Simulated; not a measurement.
# Cs3B4P4: from a guess to a relaxed structure, part 3 of 3

Where does this trial cell of Cs3B4P4 go when cell and atoms are let free?

DFT PBE, scalar-relativistic, plane waves, PAW.

## 4. Full relaxation

The end of the coarse run is made exact in the group found at a tolerance of 0.06 Å and reduced to its primitive cell.

Contents of input.yaml:

```yaml
crystal:
  lattice:
    - [6.6720947786, 0.0, 0.0]
    - [-3.3360473893, 5.7782035747, 0.0]
    - [0.0, 0.0, 6.0459871962]
  atoms:
    - { symbol: Cs, position: [0.8334951881, 0.6669903762, 0.5] }
    - { symbol: Cs, position: [0.8334951881, 0.1665048119, 0.5] }
    - { symbol: Cs, position: [0.3330096238, 0.1665048119, 0.5] }
    - { symbol: B, position: [0.0, 0.0, 0.0] }
    - { symbol: B, position: [0.0017105577, 0.5008552788, 0.0] }
    - { symbol: B, position: [0.4991447212, 0.9982894423, 0.0] }
    - { symbol: B, position: [0.4991447212, 0.5008552788, 0.0] }
    - { symbol: P, position: [0.1673845118, 0.3347690236, 0.0] }
    - { symbol: P, position: [0.1673845118, 0.8326154882, 0.0] }
    - { symbol: P, position: [0.6666666667, 0.3333333333, 0.0] }
    - { symbol: P, position: [0.6652309764, 0.8326154882, 0.0] }
basis:
  ecutwfc: 420
kpoints:
  mp_grid: { grid: [6, 6, 6] }
hamiltonian:
  xc: pbe
scf:
  occupations: { method: gaussian, width: 0.1 }
output:
  forces: true
  stress: true
  eigenvalues: true
relax:
  adjacent_minimum: "off"
  f_tol: 0.01
  max_steps: 80
  cell: { stress_tol: 0.05 }
```

The run is started by

```sh
> dft run input.yaml --threads 1 --pin off --max-ram 2560MiB --backend cpu --events-out ev --progress --plain --runs-dir out
```

The program printed:

```text
Warning: RAYON_NUM_THREADS=1 ignored (pool sized by the plan → 1); use --threads N
Engine: dft, x86_64-unknown-linux-gnu
Pseudopotentials: kind: paw
Pseudopotential: Cs, paw, valence charge 9, recommended cutoff 420 eV (normal), Cs.paw
Pseudopotential: B, paw, valence charge 3, recommended cutoff 420 eV (normal), B.paw
Pseudopotential: P, paw, valence charge 5, recommended cutoff 420 eV (normal), P.paw
Functional definition: PBE
  parameter kappa = 0.804
  parameter beta = 0.06672455060314922
  exchange = pbe_x(kappa = kappa, mu = beta*pi^2/3)
  correlation = pbe_c(beta = beta)
Crystal: 11 atoms, lattice volume = 233.089 Å³
Basis set: ecut = 420 eV, 4509 PW (Γ), exchange–correlation on 90×90×90 points (8 copies of the dense FFT grid, shifted against one another)
Bands: 41, of which v1, the nominal top of the filled ones, is band 30 counted from 1 (29 counted from 0)
Symmetry: 12 space group operations
Space group: P-6m2 (ITA 187), of the structure as read, at distance tolerance 6.2e-5 Å
k-points: 28 of 216 (time reversal used)
Non-local potential: Cs, projectors of the file, l = 0: 3, l = 1: 2, l = 2: 2, l = 3: 2
Non-local potential: B, projectors of the file, l = 0: 2, l = 1: 2, l = 2: 1
Non-local potential: P, projectors of the file, l = 0: 2, l = 1: 2, l = 2: 2
PAW form: soft (Blöchl's): semilocal exchange-correlation on the pseudo side does not see the compensation charge
PAW one-centre angular grid: Cs, 194 points (default); XC on 64 Gauss nodes
PAW one-centre angular grid: B, 110 points (default); XC on 64 Gauss nodes
PAW one-centre angular grid: P, 110 points (default); XC on 64 Gauss nodes
Initial density: superposition of atomic densities (neutral atoms: chi_scale 0, normalization atom), corrected by the library's trained network
Initial wavefunctions: pseudopotential atomic-orbital guess
Functional: x = pbe(κ = 0.804, μ = 0.2195149727645171), c = pbe(β = 0.06672455060314922)
SCF iter   1: F=—  HF=-20659.373701 eV  |F-HF|=—  |Δ(HF+E_count)|=         —  Δρ=6.06e-3  dr2=1.31e-1  ethr=1.77e-3  ⟨swp⟩=14.6  Hψ=9241  notcnv=0
preconditioner: auto → Kerker (q_TF=auto, 2.170 Å⁻¹)  [metal: Δε(μ)=0.016 eV  Ē_g=10.123 eV  σ=0.100 eV  W_gap=0.09  n_scr=40 (ndim 8)  ℏωp=17.7 eV  f_vac=0.005  D(μ)=3.43/eV (n_scr^D=20)]
SCF iter   2: F=—  HF=-20659.354986 eV  |F-HF|=—  |Δ(HF+E_count)|=   1.87e-2  Δρ=3.28e-3  dr2=4.46e-2  ethr=2.22e-4  ⟨swp⟩=1.3  Hψ=1421  notcnv=0  defer=13
SCF iter   3: F=—  HF=-20659.352119 eV  |F-HF|=—  |Δ(HF+E_count)|=   2.87e-3  Δρ=9.13e-4  dr2=7.38e-3  ethr=7.56e-5  ⟨swp⟩=2.8  Hψ=1694  notcnv=0  defer=13
SCF iter   4: F=—  HF=-20659.353379 eV  |F-HF|=—  |Δ(HF+E_count)|=   1.26e-3  Δρ=3.65e-4  dr2=1.31e-3  ethr=1.25e-5  ⟨swp⟩=2.1  Hψ=1307  notcnv=0  defer=13
SCF iter   5: F=—  HF=-20659.353866 eV  |F-HF|=—  |Δ(HF+E_count)|=   4.87e-4  Δρ=1.44e-4  dr2=1.75e-4  ethr=2.22e-6  ⟨swp⟩=3.0  Hψ=1920  notcnv=0  defer=13
SCF iter   6: F=—  HF=-20659.353934 eV  |F-HF|=—  |Δ(HF+E_count)|=   6.78e-5  Δρ=6.82e-5  dr2=3.64e-5  ethr=2.97e-7  ⟨swp⟩=2.2  Hψ=1672  notcnv=0  defer=13
SCF iter   7: F=—  HF=-20659.353889 eV  |F-HF|=—  |Δ(HF+E_count)|=   4.44e-5  Δρ=2.31e-5  dr2=3.59e-6  ethr=6.17e-8  ⟨swp⟩=2.2  Hψ=1812  notcnv=0  defer=82
SCF iter   8: F=—  HF=-20659.353890 eV  |F-HF|=—  |Δ(HF+E_count)|=   4.75e-7  Δρ=7.60e-6  dr2=3.98e-7  ethr=6.08e-9  ⟨swp⟩=2.3  Hψ=1719  notcnv=0  defer=86
SCF iter   9: F=-20659.353890 eV  HF=-20659.353890 eV  |F-HF|=1.13e-8  |Δ(HF+E_count)|=   8.54e-8  Δρ=2.06e-6  dr2=2.05e-8  ethr=1.69e-10  ⟨swp⟩=15.5  Hψ=6825  notcnv=0
SCF 1 converged in 9 iterations: F = -20659.353890 eV  dr2 = 2.05e-8
relax step   1: F+E_penalty+E_count = -20659.35388987 eV  Δ(F+E_penalty+E_count) = +0.000e0 eV  max|allowed force component| = 9.597e-2 eV/Å  Δτ_max = 0.0000 Å  P = -0.008 GPa  Ω = 233.089 Å³  (9 SCF iters, dr2 threshold 1.00e-7 eV, accepted)
Crystal: 11 atoms, lattice volume = 233.828 Å³
Initial density: handed on by an earlier stage of this run
Initial wavefunctions: those handed on with the density
iter 1 solved again at ethr=2.40e-7 eV; its pass at ethr=3.10e-3 eV (dr2=1.41e-4 eV) is discarded
SCF iter   1: F=—  HF=-20659.354991 eV  |F-HF|=—  |Δ(HF+E_count)|=         —  Δρ=2.46e-4  dr2=1.80e-4  ethr=2.40e-7  ⟨swp⟩=3.5  Hψ=6509  notcnv=0
preconditioner: auto → LDOS  [metal: Δε(μ)=0.008 eV  Ē_g=10.130 eV  σ=0.100 eV  W_gap=0.05  n_scr=40 (ndim 8)  ℏωp=17.7 eV  f_vac=0.031  D(μ)=3.54/eV (n_scr^D=20)  β→1.0]
SCF iter   2: F=—  HF=-20659.354974 eV  |F-HF|=—  |Δ(HF+E_count)|=   1.70e-5  Δρ=6.72e-5  dr2=1.98e-5  ethr=2.40e-7  ⟨swp⟩=2.0  Hψ=1895  notcnv=0
SCF iter   3: F=—  HF=-20659.354974 eV  |F-HF|=—  |Δ(HF+E_count)|=   4.27e-8  Δρ=2.92e-5  dr2=4.83e-6  ethr=3.35e-8  ⟨swp⟩=2.1  Hψ=1797  notcnv=0
SCF iter   4: F=—  HF=-20659.354974 eV  |F-HF|=—  |Δ(HF+E_count)|=   2.33e-7  Δρ=2.04e-5  dr2=2.03e-6  ethr=8.19e-9  ⟨swp⟩=2.0  Hψ=1806  notcnv=0
SCF iter   5: F=-20659.354974 eV  HF=-20659.354974 eV  |F-HF|=1.41e-7  |Δ(HF+E_count)|=   2.97e-7  Δρ=7.72e-6  dr2=2.95e-7  ethr=9.76e-10  ⟨swp⟩=7.9  Hψ=5851  notcnv=0
SCF 2 converged in 5 iterations: F = -20659.354974 eV  dr2 = 2.95e-7
relax step   2: F+E_penalty+E_count = -20659.35497375 eV  Δ(F+E_penalty+E_count) = -1.084e-3 eV  max|allowed force component| = 5.534e-2 eV/Å  Δτ_max = 0.0021 Å  P = -0.068 GPa  Ω = 233.828 Å³  energy of the carried Pulay correction = -2.238e-4 eV  (5 SCF iters, dr2 threshold 5.76e-7 eV, accepted)
Crystal: 11 atoms, lattice volume = 233.607 Å³
iter 1 solved again at ethr=2.15e-7 eV; its pass at ethr=3.10e-3 eV (dr2=1.27e-4 eV) is discarded
SCF iter   1: F=—  HF=-20659.355356 eV  |F-HF|=—  |Δ(HF+E_count)|=         —  Δρ=2.03e-4  dr2=1.44e-4  ethr=2.15e-7  ⟨swp⟩=3.0  Hψ=5913  notcnv=0
preconditioner: auto → LDOS  [metal: Δε(μ)=0.007 eV  Ē_g=10.133 eV  σ=0.100 eV  W_gap=0.04  n_scr=40 (ndim 8)  ℏωp=17.7 eV  f_vac=0.031  D(μ)=3.54/eV (n_scr^D=20)  β→1.0]
SCF iter   2: F=—  HF=-20659.355385 eV  |F-HF|=—  |Δ(HF+E_count)|=   2.91e-5  Δρ=1.79e-4  dr2=2.36e-4  ethr=2.15e-7  ⟨swp⟩=3.0  Hψ=2019  notcnv=0
SCF iter   3: F=—  HF=-20659.355328 eV  |F-HF|=—  |Δ(HF+E_count)|=   5.72e-5  Δρ=2.77e-5  dr2=4.29e-6  ethr=2.15e-7  ⟨swp⟩=2.3  Hψ=1571  notcnv=0
SCF iter   4: F=-20659.355327 eV  HF=-20659.355327 eV  |F-HF|=4.79e-8  |Δ(HF+E_count)|=   9.90e-7  Δρ=4.78e-6  dr2=8.42e-8  ethr=3.24e-10  ⟨swp⟩=7.3  Hψ=6699  notcnv=0
SCF 3 converged in 4 iterations: F = -20659.355327 eV  dr2 = 8.42e-8
relax step   3: F+E_penalty+E_count = -20659.35532724 eV  Δ(F+E_penalty+E_count) = -3.535e-4 eV  max|allowed force component| = 8.983e-3 eV/Å  Δτ_max = 0.0021 Å  P = -0.004 GPa  Ω = 233.607 Å³  energy of the carried Pulay correction = -1.568e-4 eV  (4 SCF iters, dr2 threshold 1.91e-7 eV, accepted)
Initial wavefunctions: pseudopotential atomic-orbital guess (no wavefunctions were taken with the density)
iter 1 solved again at ethr=9.01e-9 eV; its pass at ethr=3.10e-3 eV (dr2=5.32e-6 eV) is discarded
SCF iter   1: F=—  HF=-20659.355468 eV  |F-HF|=—  |Δ(HF+E_count)|=         —  Δρ=6.21e-6  dr2=9.13e-8  ethr=9.01e-9  ⟨swp⟩=6.2  Hψ=13058  notcnv=0
SCF iter   2: F=—  HF=-20659.355477 eV  |F-HF|=—  |Δ(HF+E_count)|=   8.67e-6  Δρ=2.87e-6  dr2=3.58e-8  ethr=1.55e-10  ⟨swp⟩=3.0  Hψ=2117  notcnv=0
SCF iter   3: F=—  HF=-20659.355477 eV  |F-HF|=—  |Δ(HF+E_count)|=   1.00e-8  Δρ=8.81e-7  dr2=2.20e-9  ethr=6.06e-11  ⟨swp⟩=2.0  Hψ=1894  notcnv=0
SCF iter   4: F=—  HF=-20659.355477 eV  |F-HF|=—  |Δ(HF+E_count)|=  5.38e-10  Δρ=3.16e-7  dr2=6.55e-10  ethr=3.73e-12  ⟨swp⟩=3.1  Hψ=2200  notcnv=0
SCF iter   5: F=-20659.355477 eV  HF=-20659.355477 eV  |F-HF|=1.46e-11  |Δ(HF+E_count)|=  1.31e-10  Δρ=1.14e-7  dr2=2.59e-11  ethr=1.00e-12  ⟨swp⟩=9.2  Hψ=6224  notcnv=0
SCF 4 converged in 5 iterations: F = -20659.355477 eV  dr2 = 2.59e-11
relax step   4: F+E_penalty+E_count = -20659.35547711 eV  Δ(F+E_penalty+E_count) = -1.499e-4 eV  max|allowed force component| = 8.875e-3 eV/Å  Δτ_max = 0.0000 Å  P = -0.003 GPa  Ω = 233.607 Å³  stress off target by 1.19e-2 GPa  SCF on the basis re-selected at this cell (its energy is not comparable with the rows above)  (5 SCF iters)
basis re-selected at this cell: Δ(F+E_penalty+E_count) = -1.499e-4 eV, ΔP = +0.001 GPa vs the last step (what re-selecting the basis moved, of the pressure what is left beyond the Pulay correction that the steps carried, after the strain that the cell walked since its last selection, with what the two solves' SCF thresholds leave and, on support functions, any second-order correction that the steps lacked; it is no measure of the basis error at this ecutwfc). This SCF's stress stands 1.19e-2 GPa from its target on what of the cell is left free (relax.cell.stress_tol is 5.00e-2 GPa) and its largest allowed force component is 8.87e-3 eV/Å (relax.f_tol is 1.00e-2 eV/Å): within both
SCF converged after 5 iterations
Free energy (F): -20659.355477 eV
Harris-Foulkes:  -20659.355477 eV  (|F-HF|=1.46e-11)
Internal energy: -20659.337777 eV  (E = F + TS)
E sigma→0 (E₀):  -20659.346627 eV
Entropy (-TS):   -0.017700 eV (-1.609 meV/atom)
Fermi energy:    8.658232 eV
--- Per-component energies (eV) ---
  E_band       = -51.762946
  E_kinetic    = 908.698733
  E_local      = -1081.687522  (includes V_loc(G=0)·N_el)
  E_nonlocal   = 269.406639
  E_hartree    = 367.108977
  E_xc         = -900.920758
  E_vxc        = -779.998636  (∫ρ·V_xc dr)
  E_paw        = -17791.532458  (= ΣΔE_a)
  E_vpaw       = -102.400126  (= ΣTr[D̂ρ^β])
  E_aug_tail   = -0.000004  (compensation charges beyond the density's cutoff)
  E_ewald      = -2430.411384
  E_smearing   = -0.017700  (= −TS)
  E_closure    = 0.000000  (closes the sum)
  Σ components = -20659.355477   (vs F -20659.355477, Δ=0.00e0)
--- Forces (eV/Å), atoms counted from 1 ---
  atom   1  Cs    -0.00000000    -0.00399165     0.00000000
  atom   2  Cs    -0.00345687     0.00199582    -0.00000000
  atom   3  Cs     0.00345687     0.00199582     0.00000000
  atom   4  B      0.00000000    -0.00000000     0.00000000
  atom   5  B     -0.00768588    -0.00443745     0.00000000
  atom   6  B      0.00000000     0.00887489    -0.00000000
  atom   7  B      0.00768588    -0.00443745    -0.00000000
  atom   8  P      0.00000000    -0.00230297     0.00000000
  atom   9  P     -0.00199443     0.00115149     0.00000000
  atom  10  P      0.00000000     0.00000000     0.00000000
  atom  11  P      0.00199443     0.00115149     0.00000000
  max |Σ_I F_I| component: 2.69e-16 eV/Å
--- Stress (GPa, compression-positive) ---
        0.001237      -0.000000      -0.000000
        0.000000       0.001237      -0.000000
       -0.000000      -0.000000      -0.011923
  P = ⅓ Tr σ = -0.0031 GPa (-0.031 kbar)
--- Band table (eV; the first three rows and the last of 28) ---
  k-point 0: bands = ["-15.4252", "-14.6127", "-14.6127", "-5.8440", "-4.5576", "-3.6026", "-3.6026", "-3.1562", "-2.5863", "-2.5863", "-2.4510", "-1.3677", "-1.3677", "-0.6455", "-0.6455", "-0.5492", "-0.5436", "-0.1288", "-0.1288", "3.8652", "3.9080", "3.9080", "4.1579", "4.9167", "5.4699", "5.4699", "5.7159", "5.7159", "8.3069", "8.3099", "8.8357", "8.8357", "9.0285", "9.2012", "9.2012", "10.0964", "10.8466", "10.8466", "11.4525", "11.5877", "11.5877"]
  k-point 1: bands = ["-15.4243", "-14.6123", "-14.6123", "-5.9018", "-4.5182", "-3.5657", "-3.5657", "-3.2267", "-2.6585", "-2.6585", "-2.2941", "-1.5076", "-1.5076", "-0.5403", "-0.5341", "-0.4415", "-0.4415", "-0.1287", "-0.1287", "3.8502", "3.8533", "3.8981", "3.8981", "5.1266", "5.6172", "5.6172", "5.7173", "5.7173", "7.7040", "8.5439", "8.5439", "8.9410", "9.2418", "9.2847", "9.2847", "10.1419", "10.9642", "10.9642", "11.4361", "11.5599", "11.5599"]
  k-point 2: bands = ["-15.4223", "-14.6116", "-14.6116", "-6.0082", "-4.4264", "-3.4764", "-3.4764", "-3.3734", "-2.8081", "-2.8081", "-1.9872", "-1.6988", "-1.6988", "-0.5339", "-0.4782", "-0.1383", "-0.1383", "-0.1153", "-0.1153", "3.2637", "3.8205", "3.8797", "3.8797", "5.6103", "5.7201", "5.7201", "5.9330", "5.9330", "7.2939", "8.0908", "8.0908", "9.2951", "9.4966", "9.4966", "9.9504", "10.0527", "10.2464", "10.9080", "10.9080", "11.3696", "11.3696"]
  k-point 27: bands = ["-15.0497", "-15.0434", "-14.6183", "-5.0089", "-4.9373", "-4.7605", "-2.9856", "-2.9759", "-2.8365", "-2.4487", "-1.3861", "-1.3856", "-1.3840", "-1.3786", "-1.3584", "-0.8668", "-0.3523", "1.7837", "2.0813", "2.1142", "2.1325", "3.7150", "3.7323", "3.8069", "4.2402", "4.2959", "4.5137", "6.8073", "7.9163", "10.2221", "10.2285", "10.3963", "10.6571", "10.6710", "10.9408", "10.9523", "11.7051", "11.9169", "12.1363", "12.1376", "12.2057"]
--- Relaxed structure (3 steps of the walk, 3 accepted, 1 SCFs on fresh bases) ---
  F+E_penalty+E_count = -20659.35547711 eV   max|allowed force component| = 8.875e-3 eV/Å   (the final SCF, on the basis selected at the relaxed cell)
  cell:  # Å, volume = 233.6067 Å³
    - [6.6674401408390445, 3.340785451037541e-33, -3.607710330927741e-19]
    - [-3.3337200704195222, 5.774172540178708, 1.803855165463868e-19]
    - [-3.2691637622407694e-19, -2.522739201169129e-34, 6.067872649631956]
  atoms:
    - { symbol: Cs, position: [0.8335177059117455, 0.6670354118234909, 0.5] }
    - { symbol: Cs, position: [0.8335177059117453, 0.1664822940882545, 0.5] }
    - { symbol: Cs, position: [0.332964588176509, 0.1664822940882545, 0.5] }
    - { symbol: B, position: [5.655029076733815e-18, -2.3545068009506063e-17, 3.947899050143966e-36] }
    - { symbol: B, position: [0.0009925182719262016, 0.5004962591359631, 1.0996728397790801e-20] }
    - { symbol: B, position: [0.4995037408640369, 0.9990074817280737, -1.904502131176767e-36] }
    - { symbol: B, position: [0.4995037408640369, 0.5004962591359631, -1.0996728397790759e-20] }
    - { symbol: P, position: [0.16727614970697713, 0.3345522994139542, 1.1624686531311854e-35] }
    - { symbol: P, position: [0.1672761497069771, 0.8327238502930229, 3.31911734736985e-21] }
    - { symbol: P, position: [0.6666666666666667, 0.3333333333333333, 3.611118645726067e-35] }
    - { symbol: P, position: [0.6654477005860457, 0.8327238502930229, -3.319117347369856e-21] }
```

It took 3.7 min on 1 thread of Intel Xeon at 2.50GHz (Skylake/Cascade Lake), shared host; peak memory 0.58 GiB.

The steps of the relaxation:

| step | energy from step 1 (eV/cell) | largest force component (eV/Å) | pressure (GPa) | volume (Å³) |
| --- | --- | --- | --- | --- |
| 1 | 0.0000 | 0.0960 | -0.01 | 233.09 |
| 2 | -0.0011 | 0.0553 | -0.07 | 233.83 |
| 3 | -0.0014 | 0.0090 | 0.00 | 233.61 |
| 4 | -0.0016 | 0.0089 | 0.00 | 233.61 |

Step 1 is the start. Step 4 repeats the geometry before it on a plane-wave basis chosen anew for that cell, so its energy need not be comparable with the rows above.

|  | before | after | change |
| --- | --- | --- | --- |
| a (Å) | 6.672 | 6.667 | -0.1 % |
| b (Å) | 6.672 | 6.667 | -0.1 % |
| c (Å) | 6.046 | 6.068 | +0.4 % |
| volume (Å³/atom) | 21.19 | 21.24 | +0.2 % |
| shortest distance (Å) | 1.917 | 1.918 | +0.1 % |
| space group (0.01 Å) | P-6m2 | P-6m2 | same |

The run keeps the 12 symmetry operations of the start, so it could not have lowered the symmetry.

## 5. Changing settings: ecutwfc 350 eV, ecutrho_ratio 12, lower_state_search off

Contents of input.yaml:

```yaml
crystal:
  lattice:
    - [6.6674401408, 0.0, 0.0]
    - [-3.3337200704, 5.7741725402, 0.0]
    - [0.0, 0.0, 6.0678726496]
  atoms:
    - { symbol: Cs, position: [0.8335177059, 0.6670354118, 0.5] }
    - { symbol: Cs, position: [0.8335177059, 0.1664822941, 0.5] }
    - { symbol: Cs, position: [0.3329645882, 0.1664822941, 0.5] }
    - { symbol: B, position: [0.0, 0.0, 0.0] }
    - { symbol: B, position: [0.0009925183, 0.5004962591, 0.0] }
    - { symbol: B, position: [0.4995037409, 0.9990074817, 0.0] }
    - { symbol: B, position: [0.4995037409, 0.5004962591, 0.0] }
    - { symbol: P, position: [0.1672761497, 0.3345522994, 0.0] }
    - { symbol: P, position: [0.1672761497, 0.8327238503, 0.0] }
    - { symbol: P, position: [0.6666666667, 0.3333333333, 0.0] }
    - { symbol: P, position: [0.6654477006, 0.8327238503, 0.0] }
basis:
  ecutwfc: "350 eV"
  ecutrho_ratio: 12
kpoints:
  mp_grid: { grid: [6, 6, 6] }
hamiltonian:
  xc: pbe
scf:
  occupations: { method: gaussian, width: 0.1 }
  lower_state_search: "off"
output:
  forces: true
  eigenvalues: true
  stress: true
```

The run is started by

```sh
> dft run input.yaml --threads 1 --pin off --max-ram 2560MiB --backend cpu --events-out ev --progress --plain --runs-dir out
```

The program printed, cut to the lines that bear on the results:

```text
Warning: basis.ecutwfc = 350 eV is below the records' recommended 420 eV, and the density's cutoff is lower with it unless basis.ecutrho_ratio is high enough to keep the records' density cutoff: compare with a run at a higher cutoff
Warning: RAYON_NUM_THREADS=1 ignored (pool sized by the plan → 1); use --threads N
[...]
Pseudopotentials: kind: paw
Pseudopotential: Cs, paw, valence charge 9, recommended cutoff 420 eV (normal), Cs.paw
Pseudopotential: B, paw, valence charge 3, recommended cutoff 420 eV (normal), B.paw
[...]
  atom   2  Cs    -0.00342469     0.00197724     0.00000000
  atom   3  Cs     0.00342469     0.00197724    -0.00000000
  atom   4  B     -0.00000000    -0.00000000    -0.00000000
  atom   5  B     -0.00702509    -0.00405594    -0.00000000
  atom   6  B     -0.00000000     0.00811187    -0.00000000
  atom   7  B      0.00702509    -0.00405594    -0.00000000
  atom   8  P      0.00000000    -0.00170846    -0.00000000
[...]
--- Stress (GPa, compression-positive) ---
        0.004538      -0.000000      -0.000000
       -0.000000       0.004538       0.000000
       -0.000000       0.000000      -0.004897
  P = ⅓ Tr σ = 0.0014 GPa (0.014 kbar)
--- Band table (eV; the first three rows and the last of 28) ---
[...]
```

It took 44 s on 1 thread of Intel Xeon at 2.50GHz (Skylake/Cascade Lake), shared host; peak memory 0.74 GiB.

```
    run     ending  energy change  pressure (GPa)  gap (eV)  force (eV/Å)  cycles     time
 step 4  converged              0             0.0      0.00          0.01       -  3.7 min
variant  converged  +6.8 meV/atom             0.0      0.00          0.01       9     44 s
```

Changing the cutoff, numerical grids and search for lower states moves the energy by +6.8 meV/atom. The log warns that the cutoff is under what these potentials recommend, so the shift holds truncation error.

## 6. Outcome

What follows sums up all 3 parts. Changes of volume or cell count from the first structure of part 1.

| quantity | value |
| --- | --- |
| symmetry at the end (tolerance 0.05 Å) | space group P-6m2 (No. 187) |
| conventional cell | a = 6.667 Å, b = 6.667 Å, c = 6.068 Å, α = 90.00°, β = 90.00°, γ = 120.00° |
| volume | 21.24 Å³/atom |
| energy over the elements, black P | -0.06 eV/atom |
| gap on the mesh | none (metal) |

**Reading.** The symmetry goes from space group P3m1 (No. 156) to space group P-6m2 (No. 187), and the volume per atom grows by 21.0 % from the first guess. A negative formation energy is needed for stability but isn't enough; other structures and compounds were not set against it here. No finished test with a distortion of lower symmetry is shown, so the end may be a saddle point.
